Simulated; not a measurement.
# CH₆OSi₂: a spread of methods and bases

How do the results and run time of CH₆OSi₂ respond when the settings are drawn wide?

Program: an electronic-structure code, Gaussian basis. Level of theory: the settings change from run to run. These are calculated values, not measurements.

## Step 1: The relaxed structure

The structure was relaxed beforehand with PBE0-D4 in a triple-zeta def2 set.

SMILES `C1[SiH2]O[SiH2]1`, 10 atoms, charge 0, spin multiplicity 1.

Atoms are counted from 1 here; the program's logs count them from 0.

Bond lengths: C1–Si2 1.887 Å, C1–Si4 1.887 Å, C1–H5 1.090 Å, C1–H6 1.090 Å, Si2–O3 1.676 Å, Si2–H7 1.485 Å, Si2–H8 1.485 Å, O3–Si4 1.676 Å, Si4–H9 1.485 Å, Si4–H10 1.485 Å. Angles: Si2–C1–Si4 82.3°, Si2–C1–H5 115.8°, Si2–C1–H6 115.8°, Si4–C1–H5 115.8°, Si4–C1–H6 115.8°, H5–C1–H6 109.5°, C1–Si2–O3 91.1°, C1–Si2–H7 115.9°, C1–Si2–H8 115.9°, O3–Si2–H7 111.8°, O3–Si2–H8 111.8°, H7–Si2–H8 109.3°, Si2–O3–Si4 95.6°, C1–Si4–O3 91.1°, C1–Si4–H9 115.9°, C1–Si4–H10 115.9°, O3–Si4–H9 111.8°, O3–Si4–H10 111.8° and more.

## Step 2: B2PLYP/aug-cc-pVDZ

Options: finite nuclei, high accuracy.

in.yaml

```yaml
crystal:
  periodic: [false, false, false]
  atoms:
    - {symbol: C, position_ang: [-0.825089, 0.578469, -0.148615]}
    - {symbol: Si, position_ang: [-0.384175, -1.245074, 0.050269]}
    - {symbol: O, position_ang: [1.239294, -0.867138, 0.220394]}
    - {symbol: Si, position_ang: [1.037636, 0.788865, 0.064133]}
    - {symbol: H, position_ang: [-1.226295, 0.865554, -1.120656]}
    - {symbol: H, position_ang: [-1.443328, 1.005263, 0.641244]}
    - {symbol: H, position_ang: [-0.925181, -1.914077, 1.260957]}
    - {symbol: H, position_ang: [-0.629748, -2.104050, -1.136272]}
    - {symbol: H, position_ang: [1.472319, 1.515619, 1.284338]}
    - {symbol: H, position_ang: [1.767567, 1.325369, -1.112893]}
basis:
  gaussian: {orbitals: aug-cc-pVDZ, nuclear_model: gaussian}
hamiltonian: {xc: {name: B2PLYP}}
accuracy: high
output: {forces: true}
```

On the command line:

```bash
> dft run in.yaml --threads 2 --pin off --events-out ev --progress --plain --max-ram 4352MiB
```

What it wrote (excerpt; [...] marks lines left out):

```text
Functional definition: B2PLYP
  name "B2PLYP"
  cite "Grimme, J. Chem. Phys. 124, 034108 (2006) doi:10.1063/1.2148954"
  cite "Becke, Phys. Rev. A 38, 3098 (1988) doi:10.1103/PhysRevA.38.3098"
  cite "Lee, Yang & Parr, Phys. Rev. B 37, 785 (1988) doi:10.1103/PhysRevB.37.785"
[...]
3061 factors; integrals over basis functions are off by at most 3.9e-9 eV
[...]
mean field -18924.04421767 eV, -695.4457978214 hartree, gradient 8.5e-9 eV, S^2 0.000000; 0 other end points of the search recorded, 0 dependent functions left out
12 core orbitals not correlated: weight in the atoms' cores, before any rotation towards them, 1.000 or more for the frozen orbitals, at most 0.000 for the correlated occupied ones
reference -18924.04425596 eV, -695.4457992286 hartree; 12, 12 occupied and 130, 130 virtual orbitals, 3061 factors
second order -18.35768573 eV of doubles, -0.00000000 eV of singles
[...]
Total energy: -18929.00083111 eV, -695.6279500056 hartree
Atom 0 at    -0.825089     0.578469    -0.148615 Å, force    -0.151067     0.105788    -0.027153 eV/Å
Atom 1 at    -0.384175    -1.245074     0.050269 Å, force    -1.365641    -0.881576    -0.098296 eV/Å
Atom 2 at     1.239294    -0.867138     0.220394 Å, force     1.356035    -0.949579     0.242413 eV/Å
Atom 3 at     1.037636     0.788865     0.064133 Å, force     0.359430     1.586186    -0.081473 eV/Å
Atom 4 at    -1.226295     0.865554    -1.120656 Å, force    -0.093504     0.066748    -0.203211 eV/Å
Atom 5 at    -1.443328     1.005263     0.641244 Å, force    -0.138365     0.095620     0.161775 eV/Å
Atom 6 at    -0.925181    -1.914077     1.260957 Å, force    -0.028458    -0.039096     0.076606 eV/Å
Atom 7 at    -0.629748    -2.104050    -1.136272 Å, force    -0.009881    -0.051027    -0.074169 eV/Å
Atom 8 at     1.472319     1.515619     1.284338 Å, force     0.026450     0.039452     0.077141 eV/Å
Atom 9 at     1.767567     1.325369    -1.112893 Å, force     0.045001     0.027484    -0.073633 eV/Å
Dipole moment:    -0.281989     0.197466    -0.050407 e Å
```

It took 50 s on 2 threads of Arm Neoverse V1, shared host; peak memory 0.82 GiB.

Largest force 1.673 eV/Å, dipole 1.67 D.

## Step 3: wB97X-V/6-31G

Options: finite nuclei, high accuracy.

in.yaml: that of step 2 with these lines changed.

```diff
@@ -14,5 +14,4 @@
 basis:
-  gaussian: {orbitals: aug-cc-pVDZ, nuclear_model: gaussian}
-hamiltonian: {xc: {name: B2PLYP}}
+  gaussian: {orbitals: 6-31G, nuclear_model: gaussian}
+hamiltonian: {xc: {name: wB97X-V}}
 accuracy: high
-output: {forces: true}
```

The command is unchanged.

What it wrote (excerpt; [...] marks lines left out):

```text
Functional definition: wB97X-V
  name "wB97X-V"
  cite "Mardirossian & Head-Gordon, Phys. Chem. Chem. Phys. 16, 9904 (2014) doi:10.1039/C3CP54374A"
  cite "Becke, J. Chem. Phys. 107, 8554 (1997) doi:10.1063/1.475007"
  cite "Vydrov & Van Voorhis, J. Chem. Phys. 133, 244103 (2010) doi:10.1063/1.3521275"
[...]
      + integral(e_c_pw_opposite_spin*poly(b97_u_opposite, cos0, cos1)) + vv10(b, c)
1452 factors; integrals over basis functions are off by at most 3.8e-9 eV
380 factors; integrals over basis functions are off by at most 1.5e-9 eV
[...]
mean field -18930.25334659 eV, -695.6739791008 hartree, gradient 6.5e-8 eV, S^2 0.000000; 0 other end points of the search recorded, 0 dependent functions left out
reference -18930.25334641 eV, -695.6739790939 hartree; 24, 24 occupied and 32, 32 virtual orbitals, 1452 factors
Total energy: -18930.25334641 eV, -695.6739790939 hartree
```

Run time: 35 s. Hardware: 2 threads of Arm Neoverse V1, shared host; peak memory 0.37 GiB.

## Step 4: B97M-V/pcseg-2

Set apart from the defaults: charge +1, multiplicity 2, relativity set to none.

in.yaml: that of step 3 with these lines changed.

```diff
@@ -14,4 +14,6 @@
 basis:
-  gaussian: {orbitals: 6-31G, nuclear_model: gaussian}
-hamiltonian: {xc: {name: wB97X-V}}
-accuracy: high
+  gaussian: {orbitals: pcseg-2}
+total_charge: 1
+magnetization: {spin_polarized: true, initial_magnetization: 1}
+hamiltonian: {xc: {name: B97M-V}, pseudopotentials: {relativity: none}}
+output: {forces: true}
```

Same command.

What it wrote (excerpt; [...] marks lines left out):

```text
Functional definition: B97M-V
  name "B97M-V"
  cite "Mardirossian & Head-Gordon, J. Chem. Phys. 142, 074111 (2015) doi:10.1063/1.4907719"
  cite "Becke, J. Chem. Phys. 107, 8554 (1997) doi:10.1063/1.475007"
  cite "Vydrov & Van Voorhis, J. Chem. Phys. 133, 244103 (2010) doi:10.1063/1.3521275"
  # Of w^i u^j: cxij and so on, Table III.
[...]
  gx(w, u) = cx00 + cx01*u + cx02*u^2 + (cx10 + cx11*u)*w
  gss(w, u) = css00 + css02*u^2 + css10*w + (css32*w^3 + css42*w^4)*u^2
  gos(w, u) = cos00 + cos01*u + cos03*u^3 + cos10*w + cos32*w^3*u^2
[...]
      + integral(e_c_pw_mod_opposite_spin*gos(b97_w_opposite, b97_u_opposite)) + vv10(b, c)
1142 factors; their error is unknown
[...]
mean field -18925.88341669 eV, -695.5133871389 hartree, gradient 4.6e-6 eV, S^2 0.755464; 11 other end points of the search recorded, 0 dependent functions left out
[...]
WARN: the results are in doubt because the forces break the atoms' symmetry
[...]
Atom 0 at    -0.825089     0.578469    -0.148615 Å, force    -0.895304     0.627373    -0.160243 eV/Å
Atom 1 at    -0.384175    -1.245074     0.050269 Å, force     0.002852    -0.452601     1.654765 eV/Å
Atom 2 at     1.239294    -0.867138     0.220394 Å, force     0.118851    -0.083275     0.021071 eV/Å
Atom 3 at     1.037636     0.788865     0.064133 Å, force     0.805372    -0.113834    -1.509956 eV/Å
Atom 4 at    -1.226295     0.865554    -1.120656 Å, force     0.196418     0.261074     0.189400 eV/Å
Atom 5 at    -1.443328     1.005263     0.641244 Å, force    -0.134069    -0.304898    -0.178210 eV/Å
Atom 6 at    -0.925181    -1.914077     1.260957 Å, force     0.212443    -0.006684    -0.285590 eV/Å
Atom 7 at    -0.629748    -2.104050    -1.136272 Å, force    -0.012183     0.193798    -0.503324 eV/Å
Atom 8 at     1.472319     1.515619     1.284338 Å, force    -0.300235     0.025118     0.447483 eV/Å
Atom 9 at     1.767567     1.325369    -1.112893 Å, force     0.005854    -0.146072     0.324603 eV/Å
Dipole moment:    -0.382423     0.267823    -0.068381 e Å
In doubt: the forces break the atoms' symmetry
```

It took 3.4 min on 2 threads of Arm Neoverse V1, shared host; peak memory 0.82 GiB.

Largest force 1.716 eV/Å, ⟨S²⟩ 0.755. The log holds a warning on this run.

## Step 5: BLYP/ANO-RCC-VTZP

This run has D3(BJ) dispersion.

in.yaml: that of step 4 with these lines changed.

```diff
@@ -14,6 +14,3 @@
 basis:
-  gaussian: {orbitals: pcseg-2}
-total_charge: 1
-magnetization: {spin_polarized: true, initial_magnetization: 1}
-hamiltonian: {xc: {name: B97M-V}, pseudopotentials: {relativity: none}}
-output: {forces: true}
+  gaussian: {orbitals: ANO-RCC-VTZP}
+hamiltonian: {xc: {name: BLYP}, dispersion: d3bj}
```

The command is unchanged.

What it wrote:

```text
Functional definition: BLYP
  name "BLYP"
  cite "Becke, Phys. Rev. A 38, 3098 (1988) doi:10.1103/PhysRevA.38.3098"
  cite "Lee, Yang & Parr, Phys. Rev. B 37, 785 (1988) doi:10.1103/PhysRevB.37.785"
  parameter beta = 0.0042
  parameter a = 0.04918
  parameter b = 0.132
  parameter c = 0.2533
  parameter d = 0.349
  exchange = b88_x(beta = beta)
  correlation = lyp_c(a = a, b = b, c = c, d = d)
1459 factors; their error is unknown
mean field evaluation 1: about -18959.4510 eV, gradient 8.9e1 eV
mean field evaluation 2: about -18891.0182 eV, gradient 1.8e2 eV
mean field evaluation 4: about -18973.6544 eV, gradient 2.4e1 eV
mean field evaluation 8: about -18974.9202 eV, gradient 3.1e-1 eV
mean field evaluation 16: about -18974.8738 eV, gradient 1.7e-5 eV
mean field -18974.87379487 eV, -697.3137503301 hartree, gradient 1.7e-5 eV, S^2 0.000000; 0 other end points of the search recorded, 0 dependent functions left out
reference -18974.87419239 eV, -697.3137649387 hartree; 24, 24 occupied and 188, 188 virtual orbitals, 1459 factors
Total energy: -18975.37973676 eV, -697.3323433517 hartree
Relativity: scalar
```

Wall time 7.5 s (2 threads of Arm Neoverse V1, shared host); peak memory 0.34 GiB.

## Step 6: B3LYP/def2-SVP

Set apart from the defaults: a point charge of 1.00 e beside it.

in.yaml: that of step 5 with these lines changed.

```diff
@@ -14,3 +14,4 @@
 basis:
-  gaussian: {orbitals: ANO-RCC-VTZP}
-hamiltonian: {xc: {name: BLYP}, dispersion: d3bj}
+  gaussian: {orbitals: def2-SVP, point_charges: [{charge: 1.00, position_ang: [6.640, -0.048, -0.132]}]}
+hamiltonian: {xc: {name: B3LYP}}
+output: {forces: true}
```

Same command.

What it wrote (excerpt; [...] marks lines left out):

```text
Functional definition: B3LYP
  name "B3LYP"
  cite "Stephens, Devlin, Chabalowski & Frisch, J. Phys. Chem. 98, 11623 (1994) doi:10.1021/j100096a001"
  cite "Becke, Phys. Rev. A 38, 3098 (1988) doi:10.1103/PhysRevA.38.3098"
  cite "Lee, Yang & Parr, Phys. Rev. B 37, 785 (1988) doi:10.1103/PhysRevB.37.785"
  cite "Vosko, Wilk & Nusair, Can. J. Phys. 58, 1200 (1980) doi:10.1139/p80-159"
[...]
916 factors; integrals over basis functions are off by at most 1.1e-3 eV
[...]
mean field -18932.53500700 eV, -695.7578285743 hartree, gradient 3.9e-5 eV, S^2 0.000000; 0 other end points of the search recorded, 0 dependent functions left out
[...]
reference -18932.53527247 eV, -695.7578383300 hartree; 24, 24 occupied and 70, 70 virtual orbitals, 916 factors
Total energy: -18932.53527247 eV, -695.7578383300 hartree
Atom 0 at    -0.825089     0.578469    -0.148615 Å, force     0.248499    -0.005629     0.006138 eV/Å
Atom 1 at    -0.384175    -1.245074     0.050269 Å, force    -1.226661    -0.885909    -0.048462 eV/Å
Atom 2 at     1.239294    -0.867138     0.220394 Å, force     1.167864    -0.387097     0.124025 eV/Å
Atom 3 at     1.037636     0.788865     0.064133 Å, force    -0.126581     0.980284     0.012798 eV/Å
Atom 4 at    -1.226295     0.865554    -1.120656 Å, force    -0.151275     0.102334    -0.301858 eV/Å
Atom 5 at    -1.443328     1.005263     0.641244 Å, force    -0.207849     0.148644     0.239238 eV/Å
Atom 6 at    -0.925181    -1.914077     1.260957 Å, force     0.006157    -0.013034     0.056619 eV/Å
Atom 7 at    -0.629748    -2.104050    -1.136272 Å, force     0.023075    -0.024160    -0.066198 eV/Å
Atom 8 at     1.472319     1.515619     1.284338 Å, force     0.136657     0.060015     0.071745 eV/Å
Atom 9 at     1.767567     1.325369    -1.112893 Å, force     0.178222     0.044572    -0.097712 eV/Å
Dipole moment:    -0.476027     0.168822    -0.044204 e Å
```

Run time: 2 s. Hardware: 2 threads of Arm Neoverse V1, shared host.

Largest force 1.514 eV/Å, dipole 2.44 D.

[end of part 1 of 2]
